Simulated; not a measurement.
# TiCo3: straining the crystal, biaxial strain in the a-b plane, part 2 of 4

A series on TiCo3: biaxial strain in the a-b plane, -2 to +2 %; the length and tilt of c and the atoms relax. Wanted: energy, stress and any gap along the series.

DFT r2SCAN, scalar-relativistic, plane waves, PAW. Earlier steps stand in the parts before.

## Step 4: At +1.0 %

input.yaml

```yaml
crystal:
  lattice:
    - [3.6230730185, 0.0, 0.0]
    - [0.0, 3.6230730185, 0.0]
    - [0.0, 0.0, 3.5656778024]
  atoms:
    - { symbol: Ti, position: [0.0, 0.0, 0.0], spin: -0.7 }
    - { symbol: Co, position: [0.0, 0.5, 0.5], spin: 1.46 }
    - { symbol: Co, position: [0.5, 0.0, 0.5], spin: 1.46 }
    - { symbol: Co, position: [0.5, 0.5, 0.0], spin: 1.46 }
basis:
  ecutwfc: 500
kpoints:
  mp_grid: { grid: [14, 14, 14] }
hamiltonian:
  xc: r2scan
scf:
  occupations: { method: gaussian, width: 0.1 }
output:
  forces: true
  stress: true
  eigenvalues: true
  populations: true
  write_density: true
  write_potential: true
  elf: true
  volumetric_format: npy
magnetization:
  spin_polarized: true
relax:
  adjacent_minimum: "off"
  f_tol: 0.008
  max_steps: 40
  cell: { stress_tol: 0.015, fix: [a, b, gamma] }
```

Started as:

```
> dft run input.yaml --threads 1 --pin off --max-ram 2560MiB --backend cpu --events-out ev --progress --plain --runs-dir out
```

The log of the run:

```text
Warning: RAYON_NUM_THREADS=1 ignored (pool sized by the plan → 1); use --threads N
Engine: dft, x86_64-unknown-linux-gnu
Pseudopotentials: kind: paw
Pseudopotential: Ti, paw, valence charge 12, recommended cutoff 500 eV (meta_gga), Ti.paw
Pseudopotential: Co, paw, valence charge 17, recommended cutoff 500 eV (meta_gga), Co.paw
Functional definition: r2SCAN
  parameter k0 = 0.174
  parameter k1 = 0.065
  parameter a1 = 4.9479
  exchange = r2scan_x(k0 = k0, k1 = k1, a1 = a1)
  correlation = r2scan_c
Crystal: 4 atoms, lattice volume = 46.805 Å³
Basis set: ecut = 500 eV, 1205 PW (Γ), exchange–correlation on 108×108×108 points (64 copies of the dense FFT grid, shifted against one another)
Bands: 41, of which v1, the nominal top of the filled ones, is band 32 counted from 1 (31 counted from 0)
Symmetry: 16 space group operations
Space group: P4/mmm (ITA 123), of the structure as read, at distance tolerance 3.6e-5 Å
Magnetic group: BNS 123.339 (UNI 999), of the structure as read, at distance tolerance 3.6e-5 Å
k-points: 288 of 2744
Non-local potential: Ti, projectors of the file, l = 0: 3, l = 1: 2, l = 2: 3, l = 3: 1
Non-local potential: Co, projectors of the file, l = 0: 3, l = 1: 2, l = 2: 3, l = 3: 1
PAW form: soft (Blöchl's): semilocal exchange-correlation on the pseudo side does not see the compensation charge
PAW frozen core: Ti, regenerated for the run's functional (the file was generated under x = pbe(κ = 0.804, μ = 0.2195149727645171), c = pbe(β = 0.06672455060314922))
PAW frozen core: Co, regenerated for the run's functional (the file was generated under x = pbe(κ = 0.804, μ = 0.2195149727645171), c = pbe(β = 0.06672455060314922))
PAW one-centre angular grid: Ti, 590 points (default); XC on 160 Gauss nodes
PAW one-centre angular grid: Co, 590 points (default); XC on 160 Gauss nodes
Initial density: superposition of atomic densities (chi_scale 0.1, normalization cell)
Starting moments: Σ|m| = 5.08 μB on 4 of 4 sites
Initial wavefunctions: pseudopotential atomic-orbital guess
Functional: x = r2scan, c = r2scan; τ floored in thin density (d = 2e-4 eV/Å³)
SCF iter   1: F=—  HF=-17898.081841 eV  |F-HF|=—  |Δ(HF+E_count)|=         —  Δρ=6.43e-2 (↑4.15e-2 ↓6.43e-2)  dr2=3.25e0  dr2_τ=2.80e-2  dr2_m=9.79e-2  M=3.102 μB ∫|m|=4.753 μB  β_m=1.00  ethr=3.10e-3  ⟨swp⟩=5.5  Hψ=72570  notcnv=0
Mixer restart at iter 1: flushing history
preconditioner: auto → Kerker (q_TF=auto, 2.867 Å⁻¹)  [metal: Δε(μ)=0.002 eV  Ē_g=6.189 eV  σ=0.100 eV  W_gap=0.01  n_scr=18 (ndim 8)  ℏωp=30.2 eV  f_vac=0.000  D(μ)=3.96/eV (n_scr^D=48)]
spin=Collinear: Kerker preconditioning applied to the charge; magnetization (m = ρ↑ − ρ↓) channel mixes plain (no charge-response kernel on spin).
SCF iter   2: F=—  HF=-17897.322098 eV  |F-HF|=—  |Δ(HF+E_count)|=   7.60e-1  Δρ=2.46e-2 (↑2.05e-2 ↓2.46e-2)  dr2=8.92e-1  dr2_τ=1.96e-2  dr2_m=2.47e-2  M=2.955 μB ∫|m|=4.996 μB  β_m=1.00  ethr=3.10e-3  ⟨swp⟩=2.6  Hψ=41163  notcnv=0  defer=951  κ⁻¹=1.0e0(r=1)
SCF iter   3: F=—  HF=-17898.221371 eV  |F-HF|=—  |Δ(HF+E_count)|=   8.99e-1  Δρ=1.70e-2 (↑1.70e-2 ↓1.70e-2)  dr2=5.81e-1  dr2_τ=1.57e-3  dr2_m=3.13e-3  M=2.920 μB ∫|m|=5.098 μB  β_m=1.00  ethr=1.42e-3  ⟨swp⟩=2.1  Hψ=29153  notcnv=0  defer=960  κ⁻¹=3.5e-2(r=2)
SCF iter   4: F=—  HF=-17899.418432 eV  |F-HF|=—  |Δ(HF+E_count)|=    1.20e0  Δρ=1.02e-2 (↑8.86e-3 ↓1.02e-2)  dr2=1.97e-1  dr2_τ=4.37e-4  dr2_m=2.03e-3  M=2.850 μB ∫|m|=5.142 μB  β_m=1.00  ethr=9.22e-4  ⟨swp⟩=3.0  Hψ=42454  notcnv=0  defer=964  κ⁻¹=1.2e-2(r=3)
SCF iter   5: F=—  HF=-17899.672026 eV  |F-HF|=—  |Δ(HF+E_count)|=         —  Δρ=5.98e-3 (↑5.98e-3 ↓5.38e-3)  dr2=4.99e-2  dr2_τ=7.23e-4  dr2_m=1.74e-3  M=2.795 μB ∫|m|=5.166 μB  β_m=1.00  ethr=3.13e-4  ⟨swp⟩=2.2  Hψ=39616  notcnv=0  defer=974
Mixer restart at iter 5: flushing history
SCF iter   6: F=—  HF=-17899.676871 eV  |F-HF|=—  |Δ(HF+E_count)|=   4.84e-3  Δρ=4.65e-3 (↑4.65e-3 ↓4.35e-3)  dr2=3.12e-2  dr2_τ=3.27e-4  dr2_m=6.03e-4  M=2.791 μB ∫|m|=5.206 μB  β_m=1.00  ethr=7.93e-5  ⟨swp⟩=2.0  Hψ=28225  notcnv=0  defer=973  κ⁻¹=1.0e0(r=1)
SCF iter   7: F=—  HF=-17899.688906 eV  |F-HF|=—  |Δ(HF+E_count)|=   1.20e-2  Δρ=2.40e-3 (↑2.40e-3 ↓2.07e-3)  dr2=4.73e-3  dr2_τ=5.78e-5  dr2_m=1.11e-4  M=2.789 μB ∫|m|=5.297 μB  β_m=1.00  ethr=4.96e-5  ⟨swp⟩=2.0  Hψ=38771  notcnv=0  defer=973  κ⁻¹=1.4e-2(r=2)
SCF iter   8: F=—  HF=-17899.691211 eV  |F-HF|=—  |Δ(HF+E_count)|=   2.30e-3  Δρ=2.11e-3 (↑1.89e-3 ↓2.11e-3)  dr2=3.52e-3  dr2_τ=7.90e-5  dr2_m=1.79e-5  M=2.792 μB ∫|m|=5.284 μB  β_m=1.00  ethr=7.50e-6  ⟨swp⟩=1.0  Hψ=23872  notcnv=0  defer=973  κ⁻¹=3.0e-3(r=3)
SCF iter   9: F=—  HF=-17899.695203 eV  |F-HF|=—  |Δ(HF+E_count)|=   3.99e-3  Δρ=1.16e-3 (↑8.64e-4 ↓1.16e-3)  dr2=9.88e-4  dr2_τ=1.45e-5  dr2_m=2.35e-5  M=2.796 μB ∫|m|=5.287 μB  β_m=1.00  ethr=5.58e-6  ⟨swp⟩=2.0  Hψ=33805  notcnv=0  defer=973  κ⁻¹=1.7e-3(r=4)
SCF iter  10: F=—  HF=-17899.695937 eV  |F-HF|=—  |Δ(HF+E_count)|=   7.34e-4  Δρ=6.12e-4 (↑6.12e-4 ↓5.28e-4)  dr2=2.05e-4  dr2_τ=2.73e-6  dr2_m=1.45e-5  M=2.800 μB ∫|m|=5.293 μB  β_m=1.00  ethr=1.57e-6  ⟨swp⟩=2.0  Hψ=42279  notcnv=0  defer=973  κ⁻¹=4.1e-4(r=5)
SCF iter  11: F=—  HF=-17899.696338 eV  |F-HF|=—  |Δ(HF+E_count)|=   4.01e-4  Δρ=4.38e-4 (↑3.14e-4 ↓4.38e-4)  dr2=9.68e-5  dr2_τ=1.16e-6  dr2_m=5.61e-6  M=2.800 μB ∫|m|=5.296 μB  β_m=1.00  ethr=3.25e-7  ⟨swp⟩=2.0  Hψ=31564  notcnv=0  defer=973  κ⁻¹=1.3e-4(r=6)
SCF iter  12: F=—  HF=-17899.696549 eV  |F-HF|=—  |Δ(HF+E_count)|=   2.11e-4  Δρ=2.13e-4 (↑1.67e-4 ↓2.13e-4)  dr2=2.90e-5  dr2_τ=3.53e-7  dr2_m=9.79e-7  M=2.800 μB ∫|m|=5.293 μB  β_m=1.00  ethr=1.54e-7  ⟨swp⟩=2.0  Hψ=41857  notcnv=0  defer=973  κ⁻¹=3.1e-5(r=7)
SCF iter  13: F=—  HF=-17899.696587 eV  |F-HF|=—  |Δ(HF+E_count)|=   3.74e-5  Δρ=1.61e-4 (↑1.27e-4 ↓1.61e-4)  dr2=1.40e-5  dr2_τ=2.47e-7  dr2_m=6.29e-7  M=2.801 μB ∫|m|=5.292 μB  β_m=1.00  ethr=4.60e-8  ⟨swp⟩=2.0  Hψ=41828  notcnv=0  defer=971  κ⁻¹=2.6e-5(r=8)
SCF iter  14: F=—  HF=-17899.696628 eV  |F-HF|=—  |Δ(HF+E_count)|=   4.18e-5  Δρ=1.26e-4 (↑7.25e-5 ↓1.26e-4)  dr2=7.24e-6  dr2_τ=8.09e-8  dr2_m=7.90e-7  M=2.802 μB ∫|m|=5.291 μB  β_m=1.00  ethr=2.23e-8  ⟨swp⟩=2.0  Hψ=41533  notcnv=0  defer=971  κ⁻¹=6.2e-6(r=8)
SCF iter  15: F=—  HF=-17899.696641 eV  |F-HF|=—  |Δ(HF+E_count)|=   1.24e-5  Δρ=6.38e-5 (↑5.67e-5 ↓6.38e-5)  dr2=1.74e-6  dr2_τ=3.42e-8  dr2_m=2.52e-7  M=2.802 μB ∫|m|=5.293 μB  β_m=1.00  ethr=1.15e-8  ⟨swp⟩=2.0  Hψ=41400  notcnv=0  defer=971  κ⁻¹=3.9e-5(r=8)
SCF iter  16: F=—  HF=-17899.696646 eV  |F-HF|=—  |Δ(HF+E_count)|=   4.92e-6  Δρ=5.36e-5 (↑4.15e-5 ↓5.36e-5)  dr2=1.06e-6  dr2_τ=2.31e-8  dr2_m=1.88e-7  M=2.802 μB ∫|m|=5.292 μB  β_m=1.00  ethr=2.76e-9  ⟨swp⟩=2.0  Hψ=41762  notcnv=0  defer=971  κ⁻¹=3.8e-5(r=8)
SCF iter  17: F=—  HF=-17899.696649 eV  |F-HF|=—  |Δ(HF+E_count)|=   3.63e-6  Δρ=3.78e-5 (↑2.46e-5 ↓3.78e-5)  dr2=4.53e-7  dr2_τ=7.02e-9  dr2_m=1.14e-7  M=2.802 μB ∫|m|=5.292 μB  β_m=1.00  ethr=1.68e-9  ⟨swp⟩=2.0  Hψ=41971  notcnv=0  defer=971  κ⁻¹=7.3e-5(r=8)
SCF iter  18: F=—  HF=-17899.696650 eV  |F-HF|=—  |Δ(HF+E_count)|=   8.89e-7  Δρ=2.83e-5 (↑1.80e-5 ↓2.83e-5)  dr2=2.89e-7  dr2_τ=3.24e-9  dr2_m=2.71e-8  M=2.802 μB ∫|m|=5.292 μB  β_m=1.00  ethr=7.19e-10  ⟨swp⟩=2.0  Hψ=39394  notcnv=0  defer=971  κ⁻¹=1.1e-4(r=8)
SCF iter  19: F=—  HF=-17899.696652 eV  |F-HF|=—  |Δ(HF+E_count)|=   1.44e-6  Δρ=1.44e-5 (↑9.28e-6 ↓1.44e-5)  dr2=8.73e-8  dr2_τ=1.12e-9  dr2_m=1.04e-8  M=2.802 μB ∫|m|=5.292 μB  β_m=1.00  ethr=4.59e-10  ⟨swp⟩=2.2  Hψ=42220  notcnv=0  defer=971  κ⁻¹=6.4e-5(r=8)
SCF iter  20: F=—  HF=-17899.696652 eV  |F-HF|=—  |Δ(HF+E_count)|=   1.67e-7  Δρ=9.68e-6 (↑7.02e-6 ↓9.68e-6)  dr2=4.67e-8  dr2_τ=7.62e-10  dr2_m=2.08e-9  M=2.802 μB ∫|m|=5.292 μB  β_m=1.00  ethr=1.39e-10  ⟨swp⟩=2.2  Hψ=42124  notcnv=0  defer=971  κ⁻¹=1.5e-4(r=8)
SCF iter  21: F=—  HF=-17899.696652 eV  |F-HF|=—  |Δ(HF+E_count)|=   1.78e-7  Δρ=7.84e-6 (↑4.65e-6 ↓7.84e-6)  dr2=2.22e-8  dr2_τ=3.04e-10  dr2_m=2.97e-9  M=2.802 μB ∫|m|=5.292 μB  β_m=1.00  ethr=7.41e-11  ⟨swp⟩=2.0  Hψ=33455  notcnv=0  defer=971  κ⁻¹=2.0e-4(r=8)
SCF iter  22: F=—  HF=-17899.696652 eV  |F-HF|=—  |Δ(HF+E_count)|=   8.69e-8  Δρ=5.03e-6 (↑3.76e-6 ↓5.03e-6)  dr2=6.63e-9  dr2_τ=2.33e-10  dr2_m=5.93e-10  M=2.802 μB ∫|m|=5.292 μB  β_m=1.00  ethr=3.52e-11  ⟨swp⟩=2.1  Hψ=41884  notcnv=0  defer=971  κ⁻¹=2.2e-4(r=8)
SCF iter  23: F=-17899.696652 eV  HF=-17899.696652 eV  |F-HF|=6.01e-9  |Δ(HF+E_count)|=   3.98e-8  Δρ=5.32e-6 (↑2.82e-6 ↓5.32e-6)  dr2=1.08e-8  dr2_τ=1.80e-10  dr2_m=1.26e-9  M=2.802 μB ∫|m|=5.292 μB  ethr=1.05e-11  ⟨swp⟩=10.9  Hψ=144193  notcnv=0
SCF 1 converged in 23 iterations: F = -17899.696652 eV  dr2 = 1.08e-8
relax step   1: F+E_penalty+E_count = -17899.69665216 eV  Δ(F+E_penalty+E_count) = +0.000e0 eV  max|allowed force component| = 1.041e-28 eV/Å  Δτ_max = 0.0000 Å  P = -2.862 GPa  Ω = 46.805 Å³  fix = [a, b, gamma]  reactions: a -2.956, b -2.956 GPa  (23 SCF iters, dr2 threshold 1.00e-7 eV, accepted)
[... 24 lines left out ...]
relax step   2: F+E_penalty+E_count = -17899.70011637 eV  Δ(F+E_penalty+E_count) = -3.464e-3 eV  max|allowed force component| = 6.014e-28 eV/Å  Δτ_max = 0.0000 Å  P = -1.814 GPa  Ω = 46.556 Å³  energy of the carried Pulay correction = +1.897e-4 eV  fix = [a, b, gamma]  reactions: a -1.959, b -1.959 GPa  (16 SCF iters, dr2 threshold 4.00e-7 eV, accepted)
[... 20 lines left out ...]
relax step   3: F+E_penalty+E_count = -17899.70186464 eV  Δ(F+E_penalty+E_count) = -1.748e-3 eV  max|allowed force component| = 6.311e-29 eV/Å  Δτ_max = 0.0000 Å  P = -0.360 GPa  Ω = 46.225 Å³  energy of the carried Pulay correction = +4.433e-4 eV  fix = [a, b, gamma]  reactions: a -0.588, b -0.588 GPa  (15 SCF iters, dr2 threshold 4.00e-7 eV, accepted)
[... 17 lines left out ...]
relax step   4: F+E_penalty+E_count = -17899.70185630 eV  Δ(F+E_penalty+E_count) = +8.346e-6 eV  max|allowed force component| = 9.447e-29 eV/Å  Δτ_max = 0.0000 Å  P = -0.441 GPa  Ω = 46.244 Å³  energy of the carried Pulay correction = +4.289e-4 eV  fix = [a, b, gamma]  reactions: a -0.663, b -0.663 GPa  (13 SCF iters, dr2 threshold 2.30e-8 eV, accepted)
[... 22 lines left out ...]
relax step   5: F+E_penalty+E_count = -17899.70145451 eV  Δ(F+E_penalty+E_count) = +4.018e-4 eV  max|allowed force component| = 1.067e-28 eV/Å  Δτ_max = 0.0000 Å  P = -0.452 GPa  Ω = 46.244 Å³  fix = [a, b, gamma]  reactions: a -0.672, b -0.672 GPa  stress off target by 1.35e-2 GPa on what of the cell is left free  SCF on the basis re-selected at this cell (its energy is not comparable with the rows above)  (19 SCF iters)
basis re-selected at this cell: Δ(F+E_penalty+E_count) = +4.018e-4 eV, ΔP = -0.011 GPa vs the last step (what re-selecting the basis moved, of the pressure what is left beyond the Pulay correction that the steps carried, after the strain that the cell walked since its last selection, with what the two solves' SCF thresholds leave and, on support functions, any second-order correction that the steps lacked; it is no measure of the basis error at this ecutwfc). This SCF's stress stands 1.35e-2 GPa from its target on what of the cell is left free (relax.cell.stress_tol is 1.50e-2 GPa) and its largest allowed force component is 1.07e-28 eV/Å (relax.f_tol is 8.00e-3 eV/Å): within both
SCF converged after 19 iterations
Stability not checked: this state was not tested for a lower state beside it, because the mixer in use, unlike msr1, does not test its closes by its own steps (another_mixer; see scf.mixing.algorithm and scf.lower_state_search)
Magnetization: 2.7988 μB (32.8994 up, 30.1006 down)
Absolute magnetization: 5.2106 μB (∫|ρ↑−ρ↓|, with the PAW one-centre terms)
Spin contamination: 0.4726 ħ² per cell (⟨S²⟩ above its minimum at these occupations)
Per-site moments (μB) at R_I (Å): [(-0.6354764388291403, 1.0422797755835367), (1.2570949006105507, 1.0422797755835367), (1.2570949006105507, 1.0422797755835367), (1.4399757291851416, 1.0422797755835367)]
Free energy (F): -17899.701455 eV
Harris-Foulkes:  -17899.701455 eV  (|F-HF|=3.64e-12)
Internal energy: -17899.684307 eV  (E = F + TS)
E sigma→0 (E₀):  -17899.692881 eV
Entropy (-TS):   -0.017148 eV (-4.287 meV/atom)
Fermi energy:    18.350186 eV
--- Per-component energies (eV) ---
  E_band       = -935.005886
  E_kinetic    = 1644.450063
  E_local      = -9543.649920  (includes V_loc(G=0)·N_el)
  E_nonlocal   = 1374.066382
  E_hartree    = 4034.806357
  E_xc         = -568.597907
  E_vxc        = -827.048268  (∫ρ·V_xc dr)
  E_paw        = -5629.585156  (= ΣΔE_a)
  E_vpaw       = -1706.191549  (= ΣTr[D̂ρ^β])
  E_aug_tail   = 0.000202  (compensation charges beyond the density's cutoff)
  E_vtau       = 53.754372  (kinetic-family band-sum trace: ∫τ·v_τ [+ j·A + Jᵃ·Aᵃ] dr)
  E_ewald      = -9210.035251
  E_core_change = -1.139076  (= ΣΔE_core)
  E_smearing   = -0.017148  (= −TS)
  E_closure    = -0.000000  (closes the sum)
  Σ components = -17899.701455   (vs F -17899.701455, Δ=0.00e0)
--- Forces (eV/Å), atoms counted from 1 ---
  atom   1  Ti    -0.00000000     0.00000000     0.00000000
  atom   2  Co     0.00000000     0.00000000     0.00000000
  atom   3  Co     0.00000000     0.00000000     0.00000000
  atom   4  Co     0.00000000     0.00000000     0.00000000
  max |Σ_I F_I| component: 2.80e-28 eV/Å
--- Stress (GPa, compression-positive) ---
       -0.671949       0.000000       0.000000
        0.000000      -0.671949       0.000000
        0.000000       0.000000      -0.013462
  P = ⅓ Tr σ = -0.4525 GPa (-4.525 kbar)
--- Band table (eV; the first three rows and the last of 576) ---
  k-point 0 ↑: bands = ["-81.5597", "-81.2685", "-81.2459", "-43.5109", "-43.3318", "-43.3318", "-43.1098", "-43.1098", "-43.0938", "-43.0885", "-42.9987", "-42.9987", "-40.4156", "-15.6269", "-15.6269", "-15.6130", "9.6199", "12.9410", "13.0199", "13.1901", "13.8248", "13.8394", "13.8394", "15.9148", "15.9148", "15.9913", "16.4989", "16.6127", "17.0349", "17.6099", "17.6099", "17.6104", "20.2124", "20.3366", "21.0533", "21.0533", "21.5866", "21.7035", "21.7319", "21.7319", "29.2533"]
[... 3 lines left out ...]
--- Relaxed structure (4 steps of the walk, 4 accepted, 1 SCFs on fresh bases) ---
  F+E_penalty+E_count = -17899.70145451 eV   max|allowed force component| = 1.067e-28 eV/Å   (the final SCF, on the basis selected at the relaxed cell)
  cell:  # Å, volume = 46.2442 Å³
    - [3.6230730185, 0.0, 0.0]
    - [0.0, 3.6230730185, 0.0]
    - [0.0, 0.0, 3.522921907306879]
  atoms:
    - { symbol: Ti, position: [-3.633803862628285e-37, -5.191148297829126e-38, 0.0] }
    - { symbol: Co, position: [1.297787093795816e-36, 0.5, 0.5] }
    - { symbol: Co, position: [0.5, -5.191148297829126e-38, 0.5] }
    - { symbol: Co, position: [0.5, 0.5, 0.0] }
--- Löwdin populations: 4 sites ---
  site symbol       q [e]    m [muB]
     0     Ti     11.8843    -0.9014
     1     Co     16.7823     1.2628
     2     Co     16.7823     1.2628
     3     Co     16.7357     1.4415
  spilling = 0.012944 (of n_electrons = 63.000000)
```

Run time: 7.3 min. Hardware: 1 thread of AMD EPYC 9R45 (Zen 5), shared host; peak memory 1.3 GiB.

Relaxation path:

| step | energy from step 1 (eV/cell) | largest force component (eV/Å) | pressure (GPa) | volume (Å³) |
| --- | --- | --- | --- | --- |
| 1 | 0.0000 | 0.0000 | -2.86 | 46.81 |
| 2 | -0.0035 | 0.0000 | -1.81 | 46.56 |
| 3 | -0.0052 | 0.0000 | -0.36 | 46.23 |
| 4 | -0.0052 | 0.0000 | -0.44 | 46.24 |
| 5 | -0.0048 | 0.0000 | -0.45 | 46.24 |

Step 1 is the start. Step 5 repeats the geometry before it on a plane-wave basis chosen anew for that cell, so its energy need not be comparable with the rows above.

|  | before | after | change |
| --- | --- | --- | --- |
| a (Å) | 3.623 | 3.623 | 0.0 % |
| b (Å) | 3.623 | 3.623 | 0.0 % |
| c (Å) | 3.566 | 3.523 | -1.2 % |
| volume (Å³/atom) | 11.70 | 11.56 | -1.2 % |
| shortest distance (Å) | 2.542 | 2.527 | -0.6 % |
| space group (0.01 Å) | P4/mmm | P4/mmm | same |

The run keeps the 16 symmetry operations of the start, so it could not have lowered the symmetry.

Per atom:

| atom | moment in the atom's sphere (μB) | Löwdin electrons |
| --- | --- | --- |
| Ti1 | -0.64 | 11.88 |
| Co2 | 1.26 | 16.78 |
| Co3 | 1.26 | 16.78 |
| Co4 | 1.44 | 16.74 |

The Löwdin counts miss 0.82 of the 63 electrons, which the atomic orbitals do not span, so they are no charges.

Density in a lattice plane of the grid's cell (edges 3.62 and 3.52 Å, at 1.000 of the third edge), which holds Ti and Co.

Ten even steps from '0' (0.17 e/Å³) to '9' (52.19 e/Å³):
```
111100000000000000000111
111000000000000000000011
000000000000000000000000
000000000000000000000000
000000000000000000000000
000000000000000000000000
000000000001110000000000
000000000012321000000000
000000000136763100000000
000000000148984100000000
000000000136763100000000
000000000012321000000000
000000000001110000000000
000000000000000000000000
000000000000000000000000
000000000000000000000000
000000000000000000000000
111000000000000000000011
111100000000000000000111
111100000000000000000111
```
Columns run along the first of these edges and rows up along the second, over one cell in 24 and 20 even steps from the bottom left corner. Atoms in the plane (fractional): Ti at (1.00, 0.00), Co at (0.50, 0.50).

ELF in the same plane.

Ten even steps from ' ' (0.00) to '@' (0.98):
```
  ..==++**--......::--======--::......--**++==..
--==++**++--......------==------......--++**++==
++****++--::....::::--::::::--::::....::--++****
======--::....::::::::......::::::::....::--====
::::........::::::::..........::::::::........::
..........::::::::::::::::::::::::::::::........
....::::::::::::::--====++====--::::::::::::::..
::--------::..::--==**%%%%%%**==--::..::--------
======--::....::--**%%@@@@@@%%**--::....::--====
======--::....::==**@@@@@@@@@@**==::....::--====
======--::....::--**%%@@@@@@%%**--::....::--====
::--------::..::--==**%%%%%%**==--::..::--------
....::::::::::::::--====++====--::::::::::::::..
..........::::::::::::::::::::::::::::::........
::::........::::::::..........::::::::........::
======--::....::::::::......::::::::....::--====
++****++--::....::::--::::::--::::....::--++****
--==++**++--......------==------......--++**++==
  ..==++**--......::--======--::......--**++==..
    ::++**==......::--======--::......==**++::  
```
Columns run along the first of these edges and rows up along the second, over one cell in 24 and 20 even steps from the bottom left corner. Atoms in the plane (fractional): Ti at (1.00, 0.00), Co at (0.50, 0.50).

Both are smooth fields of the valence electrons: close to the nuclei they are not physical.

Spin density (up less down) in a lattice plane of the grid's cell (edges 3.62 and 3.52 Å, at 1.000 of the third edge), which holds Ti and Co.

Ten even steps from ' ' (-0.57 e/Å³) to '@' (5.15 e/Å³):
```
                                                
                                                
                                                
                      ......                    
                  ..............                
                ..................              
              ........::::::........            
            ........::------::........          
            ......::--**##**--::......          
            ......::==%%@@%%==::......          
            ......::--**##**--::......          
            ........::------::........          
              ........::::::........            
                ..................              
                  ..............                
                      ......                    
                                                
                                                
                                                
                                                
```
Columns run along the first of these edges and rows up along the second, over one cell in 24 and 20 even steps from the bottom left corner. Atoms in the plane (fractional): Ti at (1.00, 0.00), Co at (0.50, 0.50).

(Continued in part 3 of 4.)
